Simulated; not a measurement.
# CO on Rh (Rhodium) (111), part 2 of 4

This session takes Rh (Rhodium) and sets out to compare the adsorption sites of CO.

DFT PBE, scalar-relativistic, plane waves, PAW. Earlier steps stand in the parts before.

### 3 Start: CO, hollow (nearest Rh)

The COD entry's cell or inner coordinates are ideal or old and differ from later refinements, so a difference from it is no clean test against experiment.

The input, input.yaml:

```yaml
crystal:
  lattice:
    - [4.6907459877, 0.0, 0.0]
    - [-2.3453729939, 4.0623051881, 0.0]
    - [0.0, 0.0, 26.7837165935]
  atoms:
    - { symbol: Rh, position: [0.0, 0.3333333333, 0.317357002] }
    - { symbol: Rh, position: [0.3333333333, 0.0, 0.317357002] }
    - { symbol: Rh, position: [0.6666666667, 0.6666666667, 0.317357002] }
    - { symbol: Rh, position: [0.3333333333, 0.3333333333, 0.3999160769] }
    - { symbol: Rh, position: [0.6666666667, 0.0, 0.3999160769] }
    - { symbol: Rh, position: [0.0, 0.6666666667, 0.3999160769] }
    - { symbol: Rh, position: [0.6666666667, 0.3333333333, 0.4805969955] }
    - { symbol: Rh, position: [0.0, 0.0, 0.4805969955] }
    - { symbol: Rh, position: [0.3333333333, 0.6666666667, 0.4805969955] }
    - { symbol: Rh, position: [0.0, 0.3333333333, 0.5618230855] }
    - { symbol: Rh, position: [0.3333333333, 0.0, 0.5618230855] }
    - { symbol: Rh, position: [0.6666666667, 0.6666666667, 0.5618230855] }
    - { symbol: C, position: [0.3333333333, 0.3333333333, 0.6215608742] }
    - { symbol: O, position: [0.3333333333, 0.3333333333, 0.6644974097] }
basis:
  ecutwfc: 420
kpoints:
  mp_grid: { grid: [6, 6, 1] }
hamiltonian:
  xc: pbe
scf:
  occupations: { method: gaussian, width: 0.1 }
output:
  forces: true
  eigenvalues: true
relax:
  adjacent_minimum: "off"
  f_tol: 0.03
  max_steps: 70
  constraints: [{ sites: [0, 1, 2, 3, 4, 5] }]
efield:
  axis: 3
  dipole_correction: true
```

Started as:

```bash
> dft run input.yaml --threads 4 --pin off --max-ram 10240MiB --backend cpu --events-out ev --progress --plain --runs-dir out
```

What it wrote:

```text
Warning: RAYON_NUM_THREADS=4 ignored (pool sized by the plan → 4); use --threads N
Engine: dft, aarch64-unknown-linux-gnu
Pseudopotentials: kind: paw
Pseudopotential: Rh, paw, valence charge 17, recommended cutoff 420 eV (normal), Rh.paw
Pseudopotential: C, paw, valence charge 4, recommended cutoff 420 eV (normal), C.paw
Pseudopotential: O, paw, valence charge 6, recommended cutoff 420 eV (normal), O.paw
Functional definition: PBE
  parameter kappa = 0.804
  parameter beta = 0.06672455060314922
  exchange = pbe_x(kappa = kappa, mu = beta*pi^2/3)
  correlation = pbe_c(beta = beta)
Crystal: 14 atoms, lattice volume = 510.370 Å³
Basis set: ecut = 420 eV, 9983 PW (Γ), exchange–correlation on 64×64×360 points (8 copies of the dense FFT grid, shifted against one another)
Bands: 129, of which v1, the nominal top of the filled ones, is band 107 counted from 1 (106 counted from 0)
Symmetry: 6 space group operations
Space group: P31m (ITA 157), of the structure as read, at distance tolerance 8.0e-5 Å
k-points: 7 of 36 (time reversal used)
Non-local potential: Rh, projectors of the file, l = 0: 3, l = 1: 2, l = 2: 2, l = 3: 1
Non-local potential: C, projectors of the file, l = 0: 2, l = 1: 2, l = 2: 1
Non-local potential: O, projectors of the file, l = 0: 2, l = 1: 2, l = 2: 1
PAW form: soft (Blöchl's): semilocal exchange-correlation on the pseudo side does not see the compensation charge
PAW one-centre angular grid: Rh, 590 points (default); XC on 64 Gauss nodes
PAW one-centre angular grid: C, 110 points (default); XC on 64 Gauss nodes
PAW one-centre angular grid: O, 110 points (default); XC on 64 Gauss nodes
Initial density: superposition of atomic densities (neutral atoms: chi_scale 0, normalization atom), corrected by the library's trained network
Initial wavefunctions: pseudopotential atomic-orbital guess
Functional: x = pbe(κ = 0.804, μ = 0.2195149727645171), c = pbe(β = 0.06672455060314922)
SCF iter   1: F=—  HF=-77648.118260 eV  |F-HF|=—  |Δ(HF+E_count)|=         —  Δρ=1.25e-2  dr2=6.21e0  ethr=1.77e-3  p=-0.142 e·Å  D=-5.04e-2 V/Å  ΔV_dip=1.35 eV  dr2_dipole=1.39e0  V_vac-E_F(+/−)=6.39/5.04 eV  ⟨swp⟩=7.4  Hψ=3820  notcnv=0  defer=19
efield: sawtooth ramp at fractional position 0.9409 (placed from the atoms, in the widest stretch of the axis that holds none; the zero of the levels goes with the place), width 0.1000; the density the first Hamiltonian is built on has a dipole p = -0.142 e·Å; the dipole correction subtracts the counter field D = -5.04e-2 V/Å, which shifts the + side's vacuum level by +1.35 eV against the − side's; the planar-averaged density in the ramp window peaks in size at 3.0e-5 e/Å³
preconditioner: auto → LDOS  [metal: Δε(μ)=0.058 eV  Ē_g=6.127 eV  σ=0.100 eV  W_gap=0.30  n_scr=110 (ndim 8)  ℏωp=17.9 eV  f_vac=0.591  D(μ)=23.05/eV (n_scr^D=204)  β→1.0]
SCF iter   2: F=—  HF=-77648.026278 eV  |F-HF|=—  |Δ(HF+E_count)|=   9.20e-2  Δρ=3.80e-3  dr2=8.76e-2  ethr=1.77e-3  p=-0.102 e·Å  D=-3.63e-2 V/Å  ΔV_dip=0.97 eV  dr2_dipole=8.01e-3  V_vac-E_F(+/−)=6.14/5.16 eV  ⟨swp⟩=1.4  Hψ=1049  notcnv=0  defer=44
SCF iter   3: F=—  HF=-77648.033371 eV  |F-HF|=—  |Δ(HF+E_count)|=   7.09e-3  Δρ=2.92e-3  dr2=5.68e-2  ethr=4.09e-5  p=-0.099 e·Å  D=-3.52e-2 V/Å  ΔV_dip=0.94 eV  dr2_dipole=1.99e-3  V_vac-E_F(+/−)=6.11/5.16 eV  ⟨swp⟩=3.6  Hψ=2151  notcnv=0  defer=58
SCF iter   4: F=—  HF=-77648.027322 eV  |F-HF|=—  |Δ(HF+E_count)|=   6.05e-3  Δρ=5.83e-4  dr2=5.49e-3  ethr=2.65e-5  p=-0.096 e·Å  D=-3.41e-2 V/Å  ΔV_dip=0.91 eV  dr2_dipole=5.22e-4  V_vac-E_F(+/−)=6.07/5.16 eV  ⟨swp⟩=2.0  Hψ=1194  notcnv=0  defer=58
SCF iter   5: F=—  HF=-77648.028438 eV  |F-HF|=—  |Δ(HF+E_count)|=   1.12e-3  Δρ=2.73e-4  dr2=8.29e-4  ethr=2.57e-6  p=-0.095 e·Å  D=-3.37e-2 V/Å  ΔV_dip=0.90 eV  dr2_dipole=6.95e-7  V_vac-E_F(+/−)=6.06/5.16 eV  ⟨swp⟩=2.0  Hψ=1201  notcnv=0  defer=58
SCF iter   6: F=—  HF=-77648.028414 eV  |F-HF|=—  |Δ(HF+E_count)|=   2.40e-5  Δρ=1.16e-4  dr2=1.50e-4  ethr=3.87e-7  p=-0.095 e·Å  D=-3.37e-2 V/Å  ΔV_dip=0.90 eV  dr2_dipole=7.07e-7  V_vac-E_F(+/−)=6.06/5.15 eV  ⟨swp⟩=2.3  Hψ=1245  notcnv=0  defer=58
SCF iter   7: F=—  HF=-77648.028449 eV  |F-HF|=—  |Δ(HF+E_count)|=   3.51e-5  Δρ=4.77e-5  dr2=2.53e-5  ethr=7.02e-8  p=-0.095 e·Å  D=-3.38e-2 V/Å  ΔV_dip=0.91 eV  dr2_dipole=4.44e-6  V_vac-E_F(+/−)=6.06/5.15 eV  ⟨swp⟩=2.0  Hψ=1158  notcnv=0  defer=58
SCF iter   8: F=-77648.028468 eV  HF=-77648.028464 eV  |F-HF|=3.77e-6  |Δ(HF+E_count)|=   1.44e-5  Δρ=1.82e-5  dr2=2.72e-6  ethr=1.05e-8  p=-0.096 e·Å  D=-3.39e-2 V/Å  ΔV_dip=0.91 eV  dr2_dipole=8.72e-9  V_vac-E_F(+/−)=6.06/5.15 eV  ⟨swp⟩=16.6  Hψ=4015  notcnv=0
SCF 1 converged in 8 iterations: F = -77648.028468 eV  dr2 = 2.72e-6
relax step   1: F+E_penalty+E_count = -77648.02846760 eV  Δ(F+E_penalty+E_count) = +0.000e0 eV  max|allowed force component| = 3.381e0 eV/Å  Δτ_max = 0.0000 Å  (8 SCF iters, dr2 threshold 2.25e-5 eV, accepted)
[... 14 lines left out ...]
relax step   2: F+E_penalty+E_count = -77648.21031133 eV  Δ(F+E_penalty+E_count) = -1.818e-1 eV  max|allowed force component| = 1.773e0 eV/Å  Δτ_max = 0.0867 Å  (7 SCF iters, dr2 threshold 1.00e-4 eV, accepted)
[... 10 lines left out ...]
relax step   3: F+E_penalty+E_count = -77648.25082827 eV  Δ(F+E_penalty+E_count) = -4.052e-2 eV  max|allowed force component| = 3.794e-1 eV/Å  Δτ_max = 0.1594 Å  (6 SCF iters, dr2 threshold 1.00e-4 eV, accepted)
[... 9 lines left out ...]
relax step   4: F+E_penalty+E_count = -77648.26101101 eV  Δ(F+E_penalty+E_count) = -1.018e-2 eV  max|allowed force component| = 6.793e-1 eV/Å  Δτ_max = 0.0632 Å  (6 SCF iters, dr2 threshold 9.00e-6 eV, accepted)
[... 7 lines left out ...]
relax step   5: F+E_penalty+E_count = -77648.26508877 eV  Δ(F+E_penalty+E_count) = -4.078e-3 eV  max|allowed force component| = 1.633e-2 eV/Å  Δτ_max = 0.0150 Å  (4 SCF iters, dr2 threshold 2.88e-5 eV, accepted)
[... 13 lines left out ...]
relax step   6: F+E_penalty+E_count = -77648.26510245 eV  Δ(F+E_penalty+E_count) = -1.369e-5 eV  max|allowed force component| = 1.806e-2 eV/Å  Δτ_max = 0.0000 Å  (7 SCF iters, accepted)
SCF converged after 7 iterations
Free energy (F): -77648.265102 eV
Harris-Foulkes:  -77648.265102 eV  (|F-HF|=1.44e-9)
Internal energy: -77648.151216 eV  (E = F + TS)
E sigma→0 (E₀):  -77648.208159 eV
Entropy (-TS):   -0.113886 eV (-8.135 meV/atom)
Fermi energy:    3.676286 eV
Dipole field:    D = -0.053148 V/Å  (p = -0.149902 e·Å, saw-weighted, corrected)
Work function:   Φ+ = 6.5549 eV   Φ− = 5.1314 eV
Levels:          The Fermi level and band energies are counted from a zero that moves with the ramp; work functions are not
--- Per-component energies (eV) ---
  E_band       = -4845.404158
  E_kinetic    = 7128.073342
  E_local      = -434917.047522  (includes V_loc(G=0)·N_el)
  E_nonlocal   = 4338.548121
  E_hartree    = 212699.146485
  E_xc         = -2773.836233
  E_vxc        = -3481.508262  (∫ρ·V_xc dr)
  E_paw        = -43302.474879  (= ΣΔE_a)
  E_vpaw       = -3299.327038  (= ΣTr[D̂ρ^β])
  E_aug_tail   = 0.012722  (compensation charges beyond the density's cutoff)
  E_efield     = 0.003983  (sawtooth field / dipole correction)
  E_vefield    = -12.446833  (∫n·V_field dr)
  E_ewald      = 179179.422765
  E_smearing   = -0.113886  (= −TS)
  E_closure    = 0.000000  (closes the sum)
  Σ components = -77648.265102   (vs F -77648.265102, Δ=0.00e0)
--- Forces (eV/Å), atoms counted from 1 ---
  atom   1  Rh     0.05117872     0.00000000     0.29935953
  atom   2  Rh    -0.02558936     0.04432207     0.29935953
  atom   3  Rh    -0.02558936    -0.04432207     0.29935953
  atom   4  Rh     0.00000000     0.00000000    -0.60899955
  atom   5  Rh     0.00000000     0.00000000    -0.14414032
  atom   6  Rh     0.00000000     0.00000000    -0.14414032
  atom   7  Rh     0.00077184     0.00000000    -0.00092680
  atom   8  Rh    -0.00038592    -0.00066844    -0.00092680
  atom   9  Rh    -0.00038592     0.00066844    -0.00092680
  atom  10  Rh     0.01257465     0.00000000     0.00013218
  atom  11  Rh    -0.00628732     0.01088996     0.00013218
  atom  12  Rh    -0.00628732    -0.01088996     0.00013218
  atom  13  C     -0.00000000    -0.00000000    -0.01647383
  atom  14  O      0.00000000     0.00000000     0.01806097
  max |Σ_I F_I| component: 1.68e-6 eV/Å
--- Band table (eV; the first three rows and the last of 7) ---
  k-point 0: bands = ["-75.2376", "-75.1537", "-75.1481", "-75.1101", "-75.0400", "-75.0400", "-74.7415", "-74.6642", "-74.6642", "-74.6569", "-74.5808", "-74.5808", "-43.3252", "-43.2233", "-43.2233", "-43.2044", "-43.2044", "-43.1935", "-43.1914", "-43.0481", "-43.0481", "-42.9770", "-42.9718", "-42.9520", "-42.9486", "-42.9486", "-42.8748", "-42.8113", "-42.8113", "-42.7730", "-42.7730", "-42.7127", "-42.6909", "-42.6909", "-42.6702", "-42.6702", "-42.6576", "-42.6474", "-42.4506", "-42.4506", "-42.4359", "-42.3855", "-42.3525", "-42.3525", "-42.3387", "-42.3387", "-42.3119", "-42.3119", "-18.6330", "-6.1786", "-3.6330", "-2.9405", "-2.3933", "-2.3219", "-2.3219", "-1.9226", "-1.2963", "-1.0767", "-1.0767", "-0.9506", "-0.9506", "-0.9018", "-0.8889", "-0.4028", "-0.4028", "-0.3657", "-0.3561", "-0.0856", "-0.0856", "0.1146", "0.1146", "0.6140", "0.6689", "0.6689", "0.6806", "0.6806", "0.7001", "0.7854", "0.8053", "0.8093", "0.8093", "1.0239", "1.0239", "1.2629", "1.2629", "1.3308", "1.3461", "1.3461", "1.3721", "1.3721", "1.3735", "1.3736", "1.6535", "2.3635", "2.3635", "2.3733", "2.5360", "2.6086", "2.6086", "2.6489", "2.6489", "2.9184", "2.9184", "3.1273", "3.2936", "3.2936", "3.5247", "3.5247", "3.7580", "3.7580", "3.8584", "3.8584", "3.8892", "3.8913", "4.0613", "4.0613", "4.4735", "7.1032", "7.1032", "8.1009", "8.7241", "9.7707", "10.0164", "10.4476", "10.4476", "10.6582", "10.7012", "10.7012", "10.8935"]
[... 3 lines left out ...]
--- Relaxed structure (6 steps of the walk, 6 accepted, 0 SCFs on fresh bases) ---
  F+E_penalty+E_count = -77648.26510245 eV   max|allowed force component| = 1.806e-2 eV/Å
  atoms:
    - { symbol: Rh, position: [2.7755575615628914e-17, 0.33333333333333337, 0.317357002] }
    - { symbol: Rh, position: [0.33333333333333337, 5.286776307661908e-18, 0.317357002] }
    - { symbol: Rh, position: [0.6666666666666669, 0.6666666666666669, 0.317357002] }
    - { symbol: Rh, position: [0.33333333333333337, 0.33333333333333337, 0.39991607690000003] }
    - { symbol: Rh, position: [0.6666666666666666, -1.321694076915477e-17, 0.39991607690000003] }
    - { symbol: Rh, position: [5.551115123125783e-17, 0.6666666666666669, 0.39991607690000003] }
    - { symbol: Rh, position: [0.6649590037851834, 0.33333333333333326, 0.48054326091696903] }
    - { symbol: Rh, position: [0.001707662881483369, 0.0017076628814833691, 0.48054326091696903] }
    - { symbol: Rh, position: [0.33333333333333337, 0.6649590037851835, 0.48054326091696903] }
    - { symbol: Rh, position: [0.0013284155052450952, 0.33333333333333337, 0.5644768366453657] }
    - { symbol: Rh, position: [0.3333333333333333, 0.0013284155052450631, 0.5644768366453657] }
    - { symbol: Rh, position: [0.6653382511614219, 0.6653382511614219, 0.5644768366453657] }
    - { symbol: C, position: [0.33333333333333337, 0.33333333333333337, 0.6166886629895143] }
    - { symbol: O, position: [0.33333333333333337, 0.33333333333333337, 0.6608712930618834] }
```

Wall time 64 s (4 threads of Arm Neoverse V2, shared host); peak memory 1.6 GiB.

Relaxation path:

| step | energy from step 1 (eV/cell) | largest force component (eV/Å) |
| --- | --- | --- |
| 1 | 0.0000 | 3.3811 |
| 2 | -0.1818 | 1.7731 |
| 3 | -0.2224 | 0.3794 |
| 4 | -0.2325 | 0.6793 |
| 5 | -0.2366 | 0.0163 |
| 6 | -0.2366 | 0.0181 |

Step 1 is the start.

From the log: work function 6.55 eV (top face), 5.13 eV (bottom face); dipole along +c -0.150 e·Å per cell.

Plane-averaged electrostatic potential energy of an electron across the slab, counted from the Fermi level:

z (Å), V (eV) and a bar:
```
     2.68       5.13 #############################
     2.98       5.13 #############################
     3.57       5.13 #############################
     3.87       5.13 #############################
     4.46       5.13 #############################
     4.76       5.13 #############################
     5.36       5.12 #############################
     5.65       5.10 #############################
     5.95       5.06 #############################
     6.55       4.79 ############################
     6.84       4.38 ############################
     7.44       1.41 #########################
     7.74      -4.45 ####################
     8.33     -24.13 ##
     8.63     -24.72 #
     8.93     -16.87 ########
     9.52      -0.53 #######################
     9.82      -2.16 ######################
    10.42     -21.60 ####
    10.71     -25.90 
    11.31     -10.98 ##############
    11.61      -2.42 ######################
    11.90      -1.52 #######################
    12.50     -19.19 ######
    12.80     -25.57 
    13.39     -13.75 ###########
    13.69      -3.59 #####################
    14.28      -3.01 #####################
    14.58     -12.89 ############
    14.88     -22.82 ###
    15.48     -19.61 ######
    15.77      -8.86 ################
    16.37      -1.48 #######################
    16.67      -0.39 ########################
    17.26       2.63 ##########################
    17.56       2.00 ##########################
    17.86       2.55 ##########################
    18.45       6.04 ##############################
    18.75       6.40 ##############################
    19.34       6.54 ##############################
    19.64       6.55 ##############################
    20.24       6.55 ##############################
    20.53       6.55 ##############################
    20.83       6.55 ##############################
    21.43       6.55 ##############################
    21.72       6.55 ##############################
    22.32       6.55 ##############################
    22.62       6.55 ##############################
    23.21       6.55 ##############################
    23.51       6.55 ##############################
```

(Continued in part 3 of 4.)
